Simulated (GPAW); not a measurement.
**SnTe3 in GPAW: the effect of target pressure**

The system is SnTe3.

```xyz
4
Lattice="0.0000 3.8612 3.8612 3.8612 0.0000 3.8612 3.8612 3.8612 0.0000" Properties=species:S:1:pos:R:3 pbc="T T T"
Te    3.8612    3.8612    3.8612
Te    5.7918    5.7918    5.7918
Te    1.9306    1.9306    1.9306
Sn    0.0000    0.0000    0.0000
```

The cell comes from a database or a generator and needn't be the stable form of this composition.

Alike in all runs:

| Item | Value |
| --- | --- |
| Program | GPAW 26.7.0 |
| Task | relaxation of cell and atoms |
| Functional | PBEsol |
| Potentials or basis | PAW data sets generated in the run's folder for this functional |
| Cutoff | 600 eV |
| Basis | pw |
| k mesh | 6 × 6 × 6 |
| Occupations | fermi-dirac, width 0.05 eV |
| Spin | no spin polarisation |

Each run relaxes the cell or the atoms first.

| target pressure | target pressure | relaxed volume (Å³/atom) |
| --- | --- | --- |
| 0 GPa | - | 26.96 |
| 2 GPa | 2 GPa | 26.10 |
| 5 GPa | 5 GPa | 25.03 |
| 10 GPa | 10 GPa | 23.71 |
| 20 GPa | 20 GPa | ? |
| 30 GPa | 30 GPa | 20.60 |

Question: What does the run with target pressure 20 GPa give?

Answer: Relaxed volume 21.88 Å³/atom.

Worked out: In Murnaghan's law V^(-B') rises as a straight line in P. The other rows fit best with B' = 4.5, V0 = 26.96 Å³/atom and B0 = 57 GPa, which gives 21.86 Å³/atom at 20 GPa, against the run's 21.88.

Caveats: the real-space grid changes only in steps as the cell moves; the volume moved by over 15 % at a fixed basis, so the end points are rough (some runs).

Timing: 6 timed runs behind this (PBEsol cell relaxation; inputs of 4 atoms) took 79 s to 1.9 min of wall time each (median 1.8 min), on one thread of AMD EPYC 7R43 (Zen 3). The hosts were shared with other jobs, which can slow a run.
